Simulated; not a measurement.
**CdH2O2 (P-3m1): charge-density difference against the sublattices**

Aim: a charge-density difference against the sublattices, for CdH2O2 (P-3m1), run from a script.

Computed with an electronic-structure code through its Python package. Level of theory: DFT PBEsol+D4, plane waves, PAW.

## (1) The structure

Symmetry: P-3m1, No. 164, trigonal system. Conventional cell: a = 3.516 Å, b = 3.516 Å, c = 4.643 Å, α = 90.00°, β = 90.00°, γ = 120.00°. Cd (site symmetry -3m) has 6 O at 2.32 Å as nearest neighbours. H (site symmetry 3m) has 1 O at 0.97 Å as nearest neighbours. O (site symmetry 3m) is surrounded by 1 H at 0.97 Å.

The script holds or builds the structure itself.

## (2) The script

drho.py

```python
import dft as az
import numpy as np

vectors0 = np.array([
    [3.515526, 0.0, 0.0],
    [-1.757763, 3.044535, 0.0],
    [0.0, 0.0, 4.642979],
])
sites = [
    ('Cd', [0.0, 0.0, 0.0]),
    ('H', [2 / 3, 1 / 3, 0.550961]),
    ('H', [1 / 3, 2 / 3, 0.449039]),
    ('O', [2 / 3, 1 / 3, 0.759372]),
    ('O', [1 / 3, 2 / 3, 0.240628]),
]


def on_lattice(cell):
    crystal = az.Crystal(lattice=az.Lattice.of(cell))
    for symbol, position in sites:
        crystal = crystal.atom(symbol, position)
    return crystal


def main() -> None:
    def solve(crystal):
        return (
            crystal.calculation()
            .scf(tolerance=1e-07)
            .functional('pbesol', dispersion='d4')
            .occupations(az.OccupationsMethod.COLD, width=100 * az.meV)
            .basis(460, grid_basis='typed')
            .kpoints(6, 6, 4)
            .density()
            .run(threads=1)
        )


    whole = solve(on_lattice(vectors0))
    difference = whole.density().channels[0].density_e_per_ang3.copy()
    binding = whole.report['free_energy_ev']
    for element in ['Cd', 'H', 'O']:
        part = az.Crystal(lattice=az.Lattice.of(vectors0))
        for symbol, position in sites:
            if symbol == element:
                part = part.atom(symbol, position)
        alone = solve(part)
        difference -= alone.density().channels[0].density_e_per_ang3
        binding -= alone.report['free_energy_ev']
        print(f'{element} sublattice: {alone.report["n_electrons"]:g} electrons, {alone.report["n_iterations"]} iterations')

    voxel = abs(np.linalg.det(vectors0)) / difference.size
    print(f'energy of the crystal less its unpolarised sublattices: {binding / len(sites):.4f} eV/atom')
    print(f'net charge of the difference {difference.sum() * voxel:.5f} e, charge moved {0.5 * np.abs(difference).sum() * voxel:.3f} e')
    print(f'extremes {difference.min():.4f} and {difference.max():.4f} e/A^3')
    for (symbol, position) in sites:
        index = tuple(int(round(p * n)) % n for p, n in zip(position, difference.shape))
        print(f'  change of the pseudo-density at the grid point nearest {symbol}: {difference[index]:+.4f} e/A^3')


if __name__ == '__main__':
    main()
```

## (3) The run

Run with:

```
> python drho.py
```

Output:

```text
Cd sublattice: 20 electrons, 5 iterations
H sublattice: 2 electrons, 5 iterations
O sublattice: 12 electrons, 7 iterations
energy of the crystal less its unpolarised sublattices: -3.7763 eV/atom
net charge of the difference 0.00000 e, charge moved 1.135 e
extremes -0.1687 and 0.8315 e/A^3
  change of the pseudo-density at the grid point nearest Cd: -0.0581 e/A^3
  change of the pseudo-density at the grid point nearest H: +0.6085 e/A^3
  change of the pseudo-density at the grid point nearest H: +0.6085 e/A^3
  change of the pseudo-density at the grid point nearest O: -0.0337 e/A^3
  change of the pseudo-density at the grid point nearest O: -0.0337 e/A^3
```

It took 3.8 s on 1 thread of Arm Neoverse V2, shared host; peak memory 0.36 GiB.

## (4) What the script built

Run 4 starts from these 2 atoms:

```xyz
2
Lattice="3.516 0.000 0.000 -1.758 3.045 0.000 0.000 0.000 4.643" Properties=species:S:1:pos:R:3 pbc="T T T"
O     1.758    1.015    3.526
O     0.000    2.030    1.117
```

Lines on the test bed's own set-up are left out of the output.

## (5) The runs side by side

The 4 runs, in the order started:

```
run            system  space group  energy (eV/atom)  volume (Å³/atom)  SCF cycles  CPU time (s)
  1  CdH2O2 (5 atoms)        P-3m1        -1867.5319              9.94           6           1.6
  2       Cd (1 atom)       P6/mmm        -8183.4135             49.69           5           0.5
  3       H (2 atoms)        P-3m1          -13.7058             24.85           5          0.38
  4       O (2 atoms)        P-3m1         -553.9765             24.85           7          0.64
```

Energies are free energies F = E - TS of the smeared occupations. Totals carry meaning only in balanced differences at one level of theory.

## (6) Outcome

| quantity | value |
| --- | --- |
| charge moved | 1.135 e |
| crystal less its sublattices | -3.7763 eV/atom |
| runs compared | 4 |

In words: All 4 runs converged (5 to 7 cycles). Reading the output:
- Grid values close to the nuclei reflect the PAW or pseudopotential construction, not the all-electron fields.
- The structure comes from a database of computed cells and needn't be a stable or known phase.
- Charge moved counts every rearrangement, bonding and polarisation too, and is no transfer between atoms; the bare sublattices are artificial references.
